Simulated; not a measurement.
Run this with the program through its Python package and show what comes out.

The script reads `cecupb.yaml`:
```yaml
crystal:
  lattice:
    - [4.661512, 0.0, 0.0]
    - [-2.330756, 4.036988, 0.0]
    - [0.0, 0.0, 7.767324]
  atoms:
    - { symbol: Ce, position: [0.0, 0.0, 0.509529], spin: 0.7 }
    - { symbol: Ce, position: [0.0, 0.0, 0.009529], spin: 0.7 }
    - { symbol: Cu, position: [0.333333, 0.666667, 0.828466] }
    - { symbol: Cu, position: [0.666667, 0.333333, 0.328466] }
    - { symbol: Pb, position: [0.333333, 0.666667, 0.243672] }
    - { symbol: Pb, position: [0.666667, 0.333333, 0.743672] }
magnetization:
  spin_polarized: true
kpoints:
  mp_grid: { grid: [6, 6, 3] }
hamiltonian:
  xc: pbesol
scf:
  occupations: { method: gaussian, width: 0.1 }
output:
  forces: true
  stress: true
  eigenvalues: true
```

`convert.py`
```python
"""Turn an input file for CeCuPb into a chain of calls."""

import dft as az

job = az.Calculation.from_yaml("cecupb.yaml")
print(job.to_python())
```

```console
$ python convert.py
(
    az.Lattice.of(((4.661512, 0.0, 0.0), (-2.330756, 4.036988, 0.0), (0.0, 0.0, 7.767324)))
    .atom("Ce", (0.0, 0.0, 0.509529), moment=0.7)
    .atom("Ce", (0.0, 0.0, 0.009529), moment=0.7)
    .atom("Cu", (0.333333, 0.666667, 0.828466))
    .atom("Cu", (0.666667, 0.333333, 0.328466))
    .atom("Pb", (0.333333, 0.666667, 0.243672))
    .atom("Pb", (0.666667, 0.333333, 0.743672))
    .calculation()
    .kpoints(6, 6, 3)
    .functional("pbesol")
    .spin("collinear")
    .occupations(method="gaussian", width=0.1)
    .forces()
    .stress()
    .band_table(publish=True)
)
```

The input is only written out: it wasn't run, and its settings aren't tested. The structure comes from a database and needn't be a stable phase.

The run behind this (6 atoms in its input) needed 0.4 s of wall time on one thread of Arm Neoverse V1. The host was shared, and the program was a development build.
